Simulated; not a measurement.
# Si3N4: a point defect seen from the nuclei (N vacancy)

Wanted: the field gradients around N vacancy in Si3N4, cell charge +1, before and after the neighbours move. The cell is a supercell built from an entry of the Crystallography Open Database (COD; perhaps a calculated or model structure). Planned: a single point, then a relaxation.

Program: an electronic-structure code. Level of theory: DFT, PBE, plane-wave PAW, default files, scalar-relativistic. These are calculated values, not measurements.

## 1. The starting structure

Symmetry: P-6, No. 174, hexagonal system. The conventional cell has a = 7.604 Å, b = 7.604 Å, c = 8.719 Å, α = 90.00°, β = 90.00°, γ = 120.00°. Si (site symmetry m) has 3 N at 1.74 Å as nearest neighbours. Si (site symmetry 1) has 4 N at 1.73 to 1.74 Å as nearest neighbours. Around Si (site symmetry m) lie 4 N at 1.73 to 1.74 Å. N (site symmetry m) is surrounded by 3 Si at 1.74 Å. Around N (site symmetry 1) lie 3 Si at 1.74 Å. Only part of the 11 independent sites is listed.

Structure file:

```xyz
41
Lattice="7.6044 0.0000 0.0000 -3.8022 6.5856 0.0000 0.0000 0.0000 8.7189" Properties=species:S:1:pos:R:3 pbc="T T T"
Si    5.1801    1.1496    0.7266
Si    5.1801    1.1496    3.6329
Si    5.1801    1.1496    6.5392
Si    1.5945    5.0609    2.1797
Si    1.5945    5.0609    5.0860
Si    1.5945    5.0609    7.9923
Si    4.0188    3.9113    0.7266
Si    4.0188    3.9113    3.6329
Si    4.0188    3.9113    6.5392
Si   -1.3779    5.4360    2.1797
Si   -1.3779    5.4360    5.0860
Si   -1.3779    5.4360    7.9923
Si    2.2077    1.5247    0.7266
Si    2.2077    1.5247    3.6329
Si    2.2077    1.5247    6.5392
Si   -0.2166    2.6743    2.1797
Si   -0.2166    2.6743    5.0860
Si   -0.2166    2.6743    7.9923
N    -1.0237    2.1748    0.7266
N    -1.0237    2.1748    3.6329
N    -1.0237    2.1748    6.5392
N     5.2091    0.2009    2.1797
N     5.2091    0.2009    5.0860
N     5.2091    0.2009    7.9923
N     2.4306    4.6116    0.7266
N     2.4306    4.6116    3.6329
N     2.4306    4.6116    6.5392
N     4.8259    4.4108    2.1797
N     4.8259    4.4108    5.0860
N     4.8259    4.4108    7.9923
N    -1.4069    6.3847    0.7266
N    -1.4069    6.3847    3.6329
N    -1.4069    6.3847    6.5392
N     1.3716    1.9740    2.1797
N     1.3716    1.9740    5.0860
N     1.3716    1.9740    7.9923
N     3.8022    2.1952    3.6329
N     3.8022    2.1952    6.5392
N     0.0000    4.3904    2.1797
N     0.0000    4.3904    5.0860
N     0.0000    4.3904    7.9923
```

The vacant site is at (0.667, 0.333, 0.083) in fractional coordinates of the input's cell.

## 2. First run, atoms as given

input.yaml

```yaml
crystal:
  lattice:
    - [7.6044, 0.0, 0.0]
    - [-3.8022, 6.5856035805, 0.0]
    - [0.0, 0.0, 8.7189]
  atoms:
    - { symbol: Si, position: [0.768477, 0.174557, 0.0833333333], spin: 0.5 }
    - { symbol: Si, position: [0.768477, 0.174557, 0.4166666667] }
    - { symbol: Si, position: [0.768477, 0.174557, 0.75] }
    - { symbol: Si, position: [0.59392, 0.768477, 0.25] }
    - { symbol: Si, position: [0.59392, 0.768477, 0.5833333333] }
    - { symbol: Si, position: [0.59392, 0.768477, 0.9166666667] }
    - { symbol: Si, position: [0.825443, 0.59392, 0.0833333333], spin: 0.5 }
    - { symbol: Si, position: [0.825443, 0.59392, 0.4166666667] }
    - { symbol: Si, position: [0.825443, 0.59392, 0.75] }
    - { symbol: Si, position: [0.231523, 0.825443, 0.25] }
    - { symbol: Si, position: [0.231523, 0.825443, 0.5833333333] }
    - { symbol: Si, position: [0.231523, 0.825443, 0.9166666667] }
    - { symbol: Si, position: [0.40608, 0.231523, 0.0833333333], spin: 0.5 }
    - { symbol: Si, position: [0.40608, 0.231523, 0.4166666667] }
    - { symbol: Si, position: [0.40608, 0.231523, 0.75] }
    - { symbol: Si, position: [0.174557, 0.40608, 0.25] }
    - { symbol: Si, position: [0.174557, 0.40608, 0.5833333333] }
    - { symbol: Si, position: [0.174557, 0.40608, 0.9166666667] }
    - { symbol: "N", position: [0.0305, 0.33024, 0.0833333333] }
    - { symbol: "N", position: [0.0305, 0.33024, 0.4166666667] }
    - { symbol: "N", position: [0.0305, 0.33024, 0.75] }
    - { symbol: "N", position: [0.70026, 0.0305, 0.25] }
    - { symbol: "N", position: [0.70026, 0.0305, 0.5833333333] }
    - { symbol: "N", position: [0.70026, 0.0305, 0.9166666667] }
    - { symbol: "N", position: [0.66976, 0.70026, 0.0833333333] }
    - { symbol: "N", position: [0.66976, 0.70026, 0.4166666667] }
    - { symbol: "N", position: [0.66976, 0.70026, 0.75] }
    - { symbol: "N", position: [0.9695, 0.66976, 0.25] }
    - { symbol: "N", position: [0.9695, 0.66976, 0.5833333333] }
    - { symbol: "N", position: [0.9695, 0.66976, 0.9166666667] }
    - { symbol: "N", position: [0.29974, 0.9695, 0.0833333333] }
    - { symbol: "N", position: [0.29974, 0.9695, 0.4166666667] }
    - { symbol: "N", position: [0.29974, 0.9695, 0.75] }
    - { symbol: "N", position: [0.33024, 0.29974, 0.25] }
    - { symbol: "N", position: [0.33024, 0.29974, 0.5833333333] }
    - { symbol: "N", position: [0.33024, 0.29974, 0.9166666667] }
    - { symbol: "N", position: [0.6666666667, 0.3333333333, 0.4166666667] }
    - { symbol: "N", position: [0.6666666667, 0.3333333333, 0.75] }
    - { symbol: "N", position: [0.3333333333, 0.6666666667, 0.25] }
    - { symbol: "N", position: [0.3333333333, 0.6666666667, 0.5833333333] }
    - { symbol: "N", position: [0.3333333333, 0.6666666667, 0.9166666667] }
magnetization:
  spin_polarized: true
total_charge: 1
kpoints:
  mp_grid: { grid: [3, 3, 2] }
scf:
  occupations: { method: fermi_dirac, width: 0.01 }
hamiltonian:
  xc: pbe
  pseudopotentials: { kind: paw }
output:
  forces: true
  stress: true
  populations: true
  efg:
    quadrupole_moments_barn: { "N": 0.02044 }
    contact_densities: true
```

Started as:

```sh
> dft run input.yaml --threads 1 --pin off --max-ram 3072MiB --backend cpu --events-out ev --progress --plain --runs-dir out
```

Log:

```text
Warning: RAYON_NUM_THREADS=1 ignored (pool sized by the plan → 1); use --threads N
Engine: dft, x86_64-unknown-linux-gnu
Pseudopotentials: kind: paw
Pseudopotential: Si, paw, valence charge 4, recommended cutoff 420 eV (normal), Si.paw
Pseudopotential: N, paw, valence charge 5, recommended cutoff 420 eV (normal), N.paw
Functional definition: PBE
  parameter kappa = 0.804
  parameter beta = 0.06672455060314922
  exchange = pbe_x(kappa = kappa, mu = beta*pi^2/3)
  correlation = pbe_c(beta = beta)
Crystal: 41 atoms, lattice volume = 436.639 Å³
Basis set: ecut = 420 eV, 8579 PW (Γ), exchange–correlation on 108×108×120 points (8 copies of the dense FFT grid, shifted against one another)
Bands: 135, of which v1, the nominal top of the filled ones, is band 93 counted from 1 (92 counted from 0)
Symmetry: 6 space group operations
Space group: P-6 (ITA 174), of the structure as read, at distance tolerance 7.6e-5 Å
Magnetic group: BNS 174.133 (UNI 1363), of the structure as read, at distance tolerance 7.6e-5 Å
k-points: 6 of 18 (time reversal used)
Non-local potential: Si, projectors of the file, l = 0: 2, l = 1: 2, l = 2: 2
Non-local potential: N, projectors of the file, l = 0: 2, l = 1: 2, l = 2: 1
PAW form: soft (Blöchl's): semilocal exchange-correlation on the pseudo side does not see the compensation charge
PAW one-centre angular grid: Si, 110 points (default); XC on 64 Gauss nodes
PAW one-centre angular grid: N, 110 points (default); XC on 64 Gauss nodes
Initial density: superposition of atomic densities (chi_scale 0.1, normalization cell, long waves kept (reshape's long-wave potential 0.16 eV rms))
Starting moments: Σ|m| = 1.5 μB on 3 of 41 sites
Initial wavefunctions: pseudopotential atomic-orbital guess
Functional: x = pbe(κ = 0.804, μ = 0.2195149727645171), c = pbe(β = 0.06672455060314922)
SCF iter   1: F=—  HF=-20361.792364 eV  |F-HF|=—  |Δ(HF+E_count)|=         —  Δρ=7.99e-2 (↑7.96e-2 ↓7.99e-2)  dr2=1.18e2  dr2_m=7.02e-2  M=0.000 μB ∫|m|=0.256 μB  β_m=0.30  ethr=3.10e-3  ⟨swp⟩=6.0  Hψ=7030  notcnv=0  defer=208
preconditioner: auto → Resta (q_TF=auto, 2.367 Å⁻¹)  ε∞=3.5  [insulator: Δε(μ)=3.490 eV  Ē_g=15.345 eV  σ=0.010 eV  W_gap=1.00  n_scr=96 (ndim 8)  ℏωp=24.2 eV  f_vac=0.007  D(μ)=0.00/eV (n_scr^D=0)  ε∞_Penn≈3.5]
spin=Collinear: Resta preconditioning applied to the charge; magnetization (m = ρ↑ − ρ↓) channel mixes plain (no charge-response kernel on spin).
SCF iter   2: F=—  HF=-20333.729068 eV  |F-HF|=—  |Δ(HF+E_count)|=    2.81e1  Δρ=3.92e-2 (↑3.90e-2 ↓3.92e-2)  dr2=2.82e1  dr2_m=3.47e-2  M=0.000 μB ∫|m|=0.233 μB  β_m=0.30  ethr=3.10e-3  ⟨swp⟩=3.0  Hψ=3128  notcnv=0  defer=433
SCF iter   3: F=—  HF=-20326.504106 eV  |F-HF|=—  |Δ(HF+E_count)|=    7.22e0  Δρ=1.82e-2 (↑1.80e-2 ↓1.82e-2)  dr2=2.75e0  dr2_m=1.70e-2  M=0.000 μB ∫|m|=0.207 μB  β_m=0.30  ethr=3.10e-3  ⟨swp⟩=3.1  Hψ=3038  notcnv=0  defer=432
[... 5 lines left out ...]
spin-set hold released at iteration 7 (site moments contracting): the magnetisation degrees of freedom join the quasi-Newton model from the next iteration; the mixer history was flushed
[... 5 lines left out ...]
SCF iter  13: F=—  HF=-20326.362527 eV  |F-HF|=—  |Δ(HF+E_count)|=   9.15e-8  Δρ=2.36e-6 (↑2.36e-6 ↓1.31e-6)  dr2=5.18e-8  dr2_m=3.33e-9  M=0.000 μB ∫|m|=0.000 μB  β_m=0.81  ethr=5.38e-11  ⟨swp⟩=17.4  Hψ=10882  notcnv=0
SCF iter  14: F=—  HF=-20326.362527 eV  |F-HF|=—  |Δ(HF+E_count)|=  6.33e-10  Δρ=4.19e-7 (↑4.19e-7 ↓1.79e-7)  dr2=5.64e-10  dr2_m=2.83e-10  M=0.000 μB ∫|m|=0.000 μB  β_m=0.89  ethr=2.79e-11  ⟨swp⟩=3.7  Hψ=3928  notcnv=0
SCF iter  15: F=-20326.362527 eV  HF=-20326.362527 eV  |F-HF|=4.73e-11  |Δ(HF+E_count)|=  5.13e-10  Δρ=9.02e-8 (↑7.92e-8 ↓9.02e-8)  dr2=7.70e-11  dr2_m=9.56e-12  M=0.000 μB ∫|m|=0.000 μB  ethr=1.00e-12  ⟨swp⟩=2.0  Hψ=2784  notcnv=0
SCF 1 converged in 15 iterations: F = -20326.362527 eV  dr2 = 7.70e-11
[... 72 lines left out ...]
  atom  23  N  V_zz =    -5.015069   η = 0.1019   by run symmetry: allowed   C_q = -2.4786 MHz
            electrostatic potential = -516.042008 V   contact ρ = 1411.687647 e/Å³   contact ρ_s (e/Å³): all electrons -0.000000, valence -0.000000
  atom  24  N  V_zz =    -5.073956   η = 0.2757   by run symmetry: allowed   C_q = -2.5077 MHz
            electrostatic potential = -515.574696 V   contact ρ = 1411.953685 e/Å³   contact ρ_s (e/Å³): all electrons +0.000003, valence +0.000004
  atom  25  N  V_zz =    -4.756218   η = 0.2623   by run symmetry: allowed   C_q = -2.3507 MHz
            electrostatic potential = -515.502288 V   contact ρ = 1412.068105 e/Å³   contact ρ_s (e/Å³): all electrons +0.000003, valence +0.000004
  atom  26  N  V_zz =    -4.910055   η = 0.0827   by run symmetry: allowed   C_q = -2.4267 MHz
            electrostatic potential = -515.977149 V   contact ρ = 1411.719567 e/Å³   contact ρ_s (e/Å³): all electrons -0.000000, valence -0.000000
  atom  27  N  V_zz =    -4.910055   η = 0.0827   by run symmetry: allowed   C_q = -2.4267 MHz
            electrostatic potential = -515.977149 V   contact ρ = 1411.719567 e/Å³   contact ρ_s (e/Å³): all electrons -0.000000, valence -0.000000
  atom  28  N  V_zz =    -5.073956   η = 0.2757   by run symmetry: allowed   C_q = -2.5077 MHz
            electrostatic potential = -515.574696 V   contact ρ = 1411.953685 e/Å³   contact ρ_s (e/Å³): all electrons +0.000003, valence +0.000004
  atom  29  N  V_zz =    -5.015069   η = 0.1019   by run symmetry: allowed   C_q = -2.4786 MHz
            electrostatic potential = -516.042008 V   contact ρ = 1411.687647 e/Å³   contact ρ_s (e/Å³): all electrons -0.000000, valence -0.000000
  atom  30  N  V_zz =    -5.073956   η = 0.2757   by run symmetry: allowed   C_q = -2.5077 MHz
            electrostatic potential = -515.574696 V   contact ρ = 1411.953685 e/Å³   contact ρ_s (e/Å³): all electrons +0.000003, valence +0.000004
  atom  31  N  V_zz =    -4.756218   η = 0.2623   by run symmetry: allowed   C_q = -2.3507 MHz
            electrostatic potential = -515.502288 V   contact ρ = 1412.068105 e/Å³   contact ρ_s (e/Å³): all electrons +0.000003, valence +0.000004
  atom  32  N  V_zz =    -4.910055   η = 0.0827   by run symmetry: allowed   C_q = -2.4267 MHz
            electrostatic potential = -515.977149 V   contact ρ = 1411.719567 e/Å³   contact ρ_s (e/Å³): all electrons -0.000000, valence -0.000000
  atom  33  N  V_zz =    -4.910055   η = 0.0827   by run symmetry: allowed   C_q = -2.4267 MHz
            electrostatic potential = -515.977149 V   contact ρ = 1411.719567 e/Å³   contact ρ_s (e/Å³): all electrons -0.000000, valence -0.000000
  atom  34  N  V_zz =    -5.073956   η = 0.2757   by run symmetry: allowed   C_q = -2.5077 MHz
            electrostatic potential = -515.574696 V   contact ρ = 1411.953685 e/Å³   contact ρ_s (e/Å³): all electrons +0.000003, valence +0.000004
  atom  35  N  V_zz =    -5.015069   η = 0.1019   by run symmetry: allowed   C_q = -2.4786 MHz
            electrostatic potential = -516.042008 V   contact ρ = 1411.687647 e/Å³   contact ρ_s (e/Å³): all electrons -0.000000, valence -0.000000
  atom  36  N  V_zz =    -5.073956   η = 0.2757   by run symmetry: allowed   C_q = -2.5077 MHz
            electrostatic potential = -515.574696 V   contact ρ = 1411.953685 e/Å³   contact ρ_s (e/Å³): all electrons +0.000003, valence +0.000004
  atom  37  N  V_zz =    -3.849103   η = 0.0000   by run symmetry: allowed   C_q = -1.9024 MHz
            electrostatic potential = -516.143709 V   contact ρ = 1411.961565 e/Å³   contact ρ_s (e/Å³): all electrons +0.000000, valence +0.000000
  atom  38  N  V_zz =    -3.849103   η = 0.0000   by run symmetry: allowed   C_q = -1.9024 MHz
            electrostatic potential = -516.143709 V   contact ρ = 1411.961565 e/Å³   contact ρ_s (e/Å³): all electrons +0.000000, valence +0.000000
  atom  39  N  V_zz =    -4.999927   η = 0.0000   by run symmetry: allowed   C_q = -2.4711 MHz
            electrostatic potential = -516.313911 V   contact ρ = 1411.756107 e/Å³   contact ρ_s (e/Å³): all electrons -0.000000, valence -0.000000
  atom  40  N  V_zz =    -4.869208   η = 0.0000   by run symmetry: allowed   C_q = -2.4065 MHz
            electrostatic potential = -516.538326 V   contact ρ = 1411.763994 e/Å³   contact ρ_s (e/Å³): all electrons -0.000000, valence -0.000000
  atom  41  N  V_zz =    -4.999927   η = 0.0000   by run symmetry: allowed   C_q = -2.4711 MHz
            electrostatic potential = -516.313911 V   contact ρ = 1411.756107 e/Å³   contact ρ_s (e/Å³): all electrons -0.000000, valence -0.000000
--- Band table (eV; the first three rows and the last of 12) ---
[... 4 lines left out ...]
--- Löwdin populations: 41 sites ---
  site symbol       q [e]    m [muB]
[... 41 lines left out ...]
  spilling = 0.014244 (of n_electrons = 186.000000)
```

It took 73 s on 1 thread of Intel Xeon 6975P-C (Granite Rapids), shared host; peak memory 1.1 GiB.

At the end: gap on the mesh 2.51 eV, largest force 0.734 eV/Å, pressure 5.4 GPa.

Site by site (atoms counted from 1):

```tsv
site	atoms	distance from the defect (Å)	V_zz (10²¹ V/m²)	η	C_Q (MHz)
Si1	1, 7, 13	1.73	4.10	0.16	–
N19	19, 25, 31	2.78	-4.76	0.26	-2.35 (¹⁴N)
N22	22, 24, 28, 30, …	2.84	-5.07	0.28	-2.51 (¹⁴N)
N37	37, 38	2.91	-3.85	0.00	-1.90 (¹⁴N)
Si2	2, 3, 8, 9, …	3.38	0.90	0.45	–
Si4	4, 6, 10, 12, …	3.90	1.24	0.51	–
N20	20, 21, 26, 27, …	4.02	-4.91	0.08	-2.43 (¹⁴N)
N39	39, 41	4.62	-5.00	0.00	-2.47 (¹⁴N)
N23	23, 29, 35	5.00	-5.02	0.10	-2.48 (¹⁴N)
Si5	5, 11, 17	5.66	1.02	0.58	–
N40	40	6.19	-4.87	0.00	-2.41 (¹⁴N)
```

C_Q = eQV_zz/h, which is 24.18 MHz for Q = 1 b and V_zz = 10²¹ V/m²; η = (V_xx − V_yy)/V_zz. Quadrupole moments are those of Pyykkö's year-2017 table. A dash under C_Q marks elements without a common quadrupolar isotope.

Direction of the V_zz axis (Cartesian unit vector):

```tsv
site	atom	x	y	z
Si1	1	0.77	-0.64	0.00
Si2	2	0.48	0.85	0.23
Si4	4	-0.37	0.92	0.14
Si5	5	-0.45	0.89	0.00
N19	19	-0.36	0.93	0.00
N20	20	-0.51	0.86	-0.01
N22	22	0.99	0.15	-0.08
N23	23	1.00	0.04	0.00
N37	37	0.00	0.00	1.00
N39	39	0.00	0.00	1.00
```

(Part 1 of 2 ends here.)
